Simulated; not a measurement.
# CH7AlBFSi: one molecule under many settings, part 2 of 2

Gaussian basis; the settings change from run to run.

**7. SPW92/cc-pVTZ**

Set apart from the defaults: atoms shaken by 0.15 Å, high accuracy, the search for lower states set to off.

in.yaml reads:

```yaml
crystal:
  periodic: [false, false, false]
  atoms:
    - {symbol: B, position_ang: [-0.113380, 2.239446, -0.002095]}
    - {symbol: Al, position_ang: [0.095040, 0.137521, -0.018241]}
    - {symbol: C, position_ang: [1.692458, -0.782271, 1.182045]}
    - {symbol: Si, position_ang: [-1.675729, -1.354663, -1.148845]}
    - {symbol: F, position_ang: [-2.408785, -0.159274, -1.469411]}
    - {symbol: H, position_ang: [0.373568, 3.147548, -0.977981]}
    - {symbol: H, position_ang: [-0.454714, 3.076144, 0.937552]}
    - {symbol: H, position_ang: [1.221408, -1.225832, 1.633787]}
    - {symbol: H, position_ang: [1.897911, -1.200531, 0.287814]}
    - {symbol: H, position_ang: [2.459451, -0.267835, 1.460830]}
    - {symbol: H, position_ang: [-1.205146, -1.725600, -2.139600]}
    - {symbol: H, position_ang: [-2.354481, -1.995707, -0.192190]}
basis:
  gaussian: {orbitals: cc-pVTZ}
hamiltonian: {xc: {name: SPW92}}
accuracy: high
scf: {lower_state_search: off}
```

Started as:

```sh
> dft run in.yaml --threads 4 --pin off --events-out ev --progress --plain --max-ram 10444MiB
```

What it wrote, cut to the lines that bear on the results:

```text
Functional definition: SPW92
  name "SPW92"
  cite "Dirac, Proc. Camb. Phil. Soc. 26, 376 (1930) doi:10.1017/S0305004100016108"
  cite "Slater, Phys. Rev. 81, 385 (1951) doi:10.1103/PhysRev.81.385"
  cite "Perdew & Wang, Phys. Rev. B 45, 13244 (1992) doi:10.1103/PhysRevB.45.13244"
[...]
4502 factors; integrals over basis functions are off by at most 2.7e-8 eV
[...]
mean field -18916.43056345 eV, -695.1660011895 hartree, gradient 9.1e-9 eV, S^2 0.000000; 0 other end points of the search recorded, 0 dependent functions left out
reference -18916.43056835 eV, -695.1660013698 hartree; 27, 27 occupied and 229, 229 virtual orbitals, 4502 factors
Total energy: -18916.43056835 eV, -695.1660013698 hartree
Checks for a lower state left out: stability, starts, cluster_reference, orbital_swaps, neighbouring_geometries, increment
```

It took 5.5 s on 4 threads of INTEL XEON PLATINUM 8581C at 2.30GHz, shared host; peak memory 1.3 GiB.

**8. B3LYP/def2-mTZVPP**

Set apart from the defaults: unrestricted orbitals, atoms shaken by 0.15 Å, relativity set to none.

in.yaml reads:

```yaml
crystal:
  periodic: [false, false, false]
  atoms:
    - {symbol: B, position_ang: [-0.011985, 2.410452, 0.071206]}
    - {symbol: Al, position_ang: [0.236026, -0.136539, 0.129420]}
    - {symbol: C, position_ang: [1.505843, -0.780124, 1.133690]}
    - {symbol: Si, position_ang: [-1.407830, -0.977144, -1.210862]}
    - {symbol: F, position_ang: [-2.582922, 0.122078, -1.836294]}
    - {symbol: H, position_ang: [0.705339, 3.146824, -0.585919]}
    - {symbol: H, position_ang: [-0.439836, 3.179672, 1.207617]}
    - {symbol: H, position_ang: [0.943950, -1.444139, 1.825625]}
    - {symbol: H, position_ang: [2.156334, -1.440250, 0.334535]}
    - {symbol: H, position_ang: [2.390960, -0.379993, 1.588165]}
    - {symbol: H, position_ang: [-0.919620, -1.770094, -2.014453]}
    - {symbol: H, position_ang: [-2.350177, -2.111856, -0.034767]}
basis:
  gaussian: {orbitals: def2-mTZVPP}
magnetization: {spin_polarized: true, initial_magnetization: 0}
hamiltonian: {xc: {name: B3LYP}, pseudopotentials: {relativity: none}}
output: {forces: true}
```

The command is unchanged.

What it wrote, cut to the lines that bear on the results:

```text
Functional definition: B3LYP
  name "B3LYP"
  cite "Stephens, Devlin, Chabalowski & Frisch, J. Phys. Chem. 98, 11623 (1994) doi:10.1021/j100096a001"
  cite "Becke, Phys. Rev. A 38, 3098 (1988) doi:10.1103/PhysRevA.38.3098"
  cite "Lee, Yang & Parr, Phys. Rev. B 37, 785 (1988) doi:10.1103/PhysRevB.37.785"
  cite "Vosko, Wilk & Nusair, Can. J. Phys. 58, 1200 (1980) doi:10.1139/p80-159"
[...]
1343 factors; integrals over basis functions are off by at most 9.4e-4 eV
[...]
mean field -19018.13981815 eV, -698.9037473590 hartree, gradient 4.7e-5 eV, S^2 0.000000; 1 other end points of the search recorded, 0 dependent functions left out
[...]
reference -19018.14015920 eV, -698.9037598924 hartree; 27, 27 occupied and 119, 119 virtual orbitals, 1343 factors
Total energy: -19018.14015920 eV, -698.9037598924 hartree
[...]
Atom 2 at     1.505843    -0.780124     1.133690 Å, force     4.274512    -3.960871     0.270875 eV/Å
Atom 3 at    -1.407830    -0.977144    -1.210862 Å, force    -6.861824     3.407926     6.114725 eV/Å
Atom 4 at    -2.582922     0.122078    -1.836294 Å, force     1.936291    -1.635063     0.725003 eV/Å
Atom 5 at     0.705339     3.146824    -0.585919 Å, force    -0.555368    -0.376043    -0.161472 eV/Å
Atom 6 at    -0.439836     3.179672     1.207617 Å, force     0.464606    -1.732150    -2.411600 eV/Å
Atom 7 at     0.943950    -1.444139     1.825625 Å, force     0.838419    -0.222023    -0.139380 eV/Å
Atom 8 at     2.156334    -1.440250     0.334535 Å, force    -1.831105     0.572800     1.632014 eV/Å
Atom 9 at     2.390960    -0.379993     1.588165 Å, force    -0.183800     0.980043     0.784576 eV/Å
Atom 10 at    -0.919620    -1.770094    -2.014453 Å, force     2.561715    -5.042763    -5.973070 eV/Å
Atom 11 at    -2.350177    -2.111856    -0.034767 Å, force     1.297901     1.766869    -1.886330 eV/Å
Dipole moment:     0.636252    -0.625017     0.085044 e Å
```

Wall time 2.1 s (4 threads of INTEL XEON PLATINUM 8581C at 2.30GHz, shared host); peak memory 0.5 GiB.

Largest force 9.802 eV/Å, dipole 4.30 D, ⟨S²⟩ 0.000.

**9. PBE-QIDH/def2-TZVPP**

This run has relativity set to none.

in.yaml reads:

```yaml
crystal:
  periodic: [false, false, false]
  atoms:
    - {symbol: B, position_ang: [0.072781, 2.370262, 0.045480]}
    - {symbol: Al, position_ang: [0.212199, 0.263677, 0.134624]}
    - {symbol: C, position_ang: [1.608642, -0.757303, 1.060613]}
    - {symbol: Si, position_ang: [-1.543841, -1.052642, -1.022839]}
    - {symbol: F, position_ang: [-2.617679, -0.078533, -1.739904]}
    - {symbol: H, position_ang: [0.566451, 3.017281, -0.836923]}
    - {symbol: H, position_ang: [-0.541717, 3.014996, 0.850292]}
    - {symbol: H, position_ang: [1.165263, -1.376794, 1.847784]}
    - {symbol: H, position_ang: [2.105279, -1.445489, 0.368645]}
    - {symbol: H, position_ang: [2.374262, -0.128727, 1.519853]}
    - {symbol: H, position_ang: [-1.002843, -1.946126, -2.091467]}
    - {symbol: H, position_ang: [-2.321800, -1.935902, -0.102159]}
basis:
  gaussian: {orbitals: def2-TZVPP}
hamiltonian: {xc: {name: PBE-QIDH}, pseudopotentials: {relativity: none}}
output: {forces: true}
```

Launched as before.

What it wrote, cut to the lines that bear on the results:

```text
Functional definition: PBE-QIDH
  name "PBE-QIDH"
  cite "Brémond, Sancho-García, Pérez-Jiménez & Adamo, J. Chem. Phys. 141, 031101 (2014) doi:10.1063/1.4890314"
  cite "Perdew, Burke & Ernzerhof, Phys. Rev. Lett. 77, 3865 (1996) doi:10.1103/PhysRevLett.77.3865"
[...]
1608 factors; integrals over basis functions are off by at most 7.6e-4 eV
[...]
mean field -18997.26601924 eV, -698.1366493978 hartree, gradient 9.9e-6 eV, S^2 0.000000; 0 other end points of the search recorded, 0 dependent functions left out
13 core orbitals not correlated: weight in the atoms' cores, before any rotation towards them, 1.000 or more for the frozen orbitals, at most 0.000 for the correlated occupied ones
reference -18997.26603569 eV, -698.1366500022 hartree; 14, 14 occupied and 248, 248 virtual orbitals, 1608 factors
second order -22.06619249 eV of doubles, -0.00000000 eV of singles
[...]
Atom 2 at     1.608642    -0.757303     1.060613 Å, force     0.073127    -0.047255     0.049286 eV/Å
Atom 3 at    -1.543841    -1.052642    -1.022839 Å, force    -0.174256    -0.047887    -0.115469 eV/Å
Atom 4 at    -2.617679    -0.078533    -1.739904 Å, force     0.179515    -0.162658     0.120279 eV/Å
Atom 5 at     0.566451     3.017281    -0.836923 Å, force    -0.054139    -0.074225     0.107028 eV/Å
Atom 6 at    -0.541717     3.014996     0.850292 Å, force     0.076312    -0.073954    -0.092697 eV/Å
Atom 7 at     1.165263    -1.376794     1.847784 Å, force     0.077088     0.097219    -0.121635 eV/Å
Atom 8 at     2.105279    -1.445489     0.368645 Å, force    -0.072809     0.108701     0.115180 eV/Å
Atom 9 at     2.374262    -0.128727     1.519853 Å, force    -0.116717    -0.112445    -0.069415 eV/Å
Atom 10 at    -1.002843    -1.946126    -2.091467 Å, force    -0.071701     0.110024     0.128170 eV/Å
Atom 11 at    -2.321800    -1.935902    -0.102159 Å, force     0.090980     0.108876    -0.116869 eV/Å
Dipole moment:     0.408586    -0.053806     0.270417 e Å
```

It took 8.5 s on 4 threads of INTEL XEON PLATINUM 8581C at 2.30GHz, shared host; peak memory 0.91 GiB.

Largest force 0.270 eV/Å, dipole 2.37 D.

**10. rPW86-PBE/6-31G***

Options: charge +1, multiplicity 2.

in.yaml: that of step 9 with these lines changed.

```diff
@@ -16,4 +16,6 @@
 basis:
-  gaussian: {orbitals: def2-TZVPP}
-hamiltonian: {xc: {name: PBE-QIDH}, pseudopotentials: {relativity: none}}
+  gaussian: {orbitals: "6-31G*"}
+total_charge: 1
+magnetization: {spin_polarized: true, initial_magnetization: 1}
+hamiltonian: {xc: {name: rPW86-PBE}}
 output: {forces: true}
```

The command is unchanged.

What it wrote, cut to the lines that bear on the results:

```text
Functional definition: rPW86-PBE
  name "rPW86-PBE"
  cite "Murray, Lee & Langreth, J. Chem. Theory Comput. 5, 2754 (2009) doi:10.1021/ct900365q"
  cite "Perdew, Burke & Ernzerhof, Phys. Rev. Lett. 77, 3865 (1996) doi:10.1103/PhysRevLett.77.3865"
  parent pbe
[...]
1158 factors; their error is unknown
[...]
mean field -19033.66768792 eV, -699.4743860477 hartree, gradient 1.8e-5 eV, S^2 0.756151; 4 other end points of the search recorded, 0 dependent functions left out
[...]
reference -19033.66781006 eV, -699.4743905363 hartree; 27, 26 occupied and 70, 71 virtual orbitals, 1158 factors
Total energy: -19033.66781006 eV, -699.4743905363 hartree
Atom 0 at     0.072781     2.370262     0.045480 Å, force    -0.679765     1.558233    -0.446262 eV/Å
Atom 1 at     0.212199     0.263677     0.134624 Å, force     1.257359    -0.435433     0.824874 eV/Å
Atom 2 at     1.608642    -0.757303     1.060613 Å, force    -0.460902    -0.051395    -0.277421 eV/Å
Atom 3 at    -1.543841    -1.052642    -1.022839 Å, force    -1.737044    -0.946264    -1.144188 eV/Å
Atom 4 at    -2.617679    -0.078533    -1.739904 Å, force     0.103873     0.397795     0.066738 eV/Å
Atom 5 at     0.566451     3.017281    -0.836923 Å, force     0.326850    -0.488352    -0.157638 eV/Å
Atom 6 at    -0.541717     3.014996     0.850292 Å, force    -0.014670    -0.489386     0.361848 eV/Å
Atom 7 at     1.165263    -1.376794     1.847784 Å, force    -0.111316    -0.110334     0.247919 eV/Å
Atom 8 at     2.105279    -1.445489     0.368645 Å, force     0.180952    -0.130106    -0.200141 eV/Å
Atom 9 at     2.374262    -0.128727     1.519853 Å, force     0.197490     0.270134     0.105766 eV/Å
Atom 10 at    -1.002843    -1.946126    -2.091467 Å, force     0.664365     0.211219     0.013615 eV/Å
Atom 11 at    -2.321800    -1.935902    -0.102159 Å, force     0.272808     0.213889     0.604888 eV/Å
Dipole moment:     0.536176     0.186754     0.356574 e Å
```

It took 3.3 s on 4 threads of INTEL XEON PLATINUM 8581C at 2.30GHz, shared host; peak memory 0.31 GiB.

Largest force 2.285 eV/Å, ⟨S²⟩ 0.756.

**11. All runs side by side**

| level | charge | multiplicity | geometry | functions | energy (eV) | time |
| --- | --- | --- | --- | --- | --- | --- |
| PBEsol/def2-mTZVPP | 0 | 1 | relaxed, point charge | 146 | -18962.636 | 0.65 s |
| wB97M-V/cc-pVTZ-DK | 0 | 3 | shaken | 256 | -19004.844 | 13 s |
| BLYP/6-31G* | 1 | 2 | relaxed | 97 | -19007.786 | 1.5 s |
| HF/def2-TZVPD | 0 | 3 | relaxed | 263 | -18964.585 | 14 s |
| LC-wPBE/ANO-RCC-VTZP | 0 | 1 | relaxed | 256 | -19045.977 | 8 s |
| SPW92/cc-pVTZ | 0 | 1 | shaken | 256 | -18916.431 | 5.5 s |
| B3LYP/def2-mTZVPP | 0 | 1 | shaken | 146 | -19018.140 | 2.1 s |
| PBE-QIDH/def2-TZVPP | 0 | 1 | relaxed | 275 | -19004.621 | 8.5 s |
| rPW86-PBE/6-31G* | 1 | 2 | relaxed | 97 | -19033.668 | 3.3 s |

**12. Results**

The summary covers parts 1 to 2.

| quantity | value |
| --- | --- |
| runs | 9 |
| quickest | PBEsol/def2-mTZVPP, 0.65 s |
| slowest | HF/def2-TZVPD, 14 s |
| spread of total energies, same state and geometry | 41.4 eV |
| dipole, same state and geometry | 2.37 to 2.42 D |

What this shows: Run time spans a factor of 21, from PBEsol/def2-mTZVPP to HF/def2-TZVPD. The jobs differ in tasks and options as well as level. The totals spread over 41 eV; they can't be compared across methods or bases. Some of these runs are scalar-relativistic and others not, which shifts the totals of all-electron atoms past neon by several eV an atom and more; core potentials, where a basis has them, take the core out of the total altogether. At the PBE0-D4/def2-TZVP geometry and in the same state, the sound runs without point charges leave forces up to 0.49 eV/Å (LC-wPBE/ANO-RCC-VTZP), against 9.8 eV/Å where the atoms were moved.

Hardware used for the timed runs behind this: 4 threads of Intel Xeon Platinum 8581C. The machines were shared with other jobs. The program was a development build.
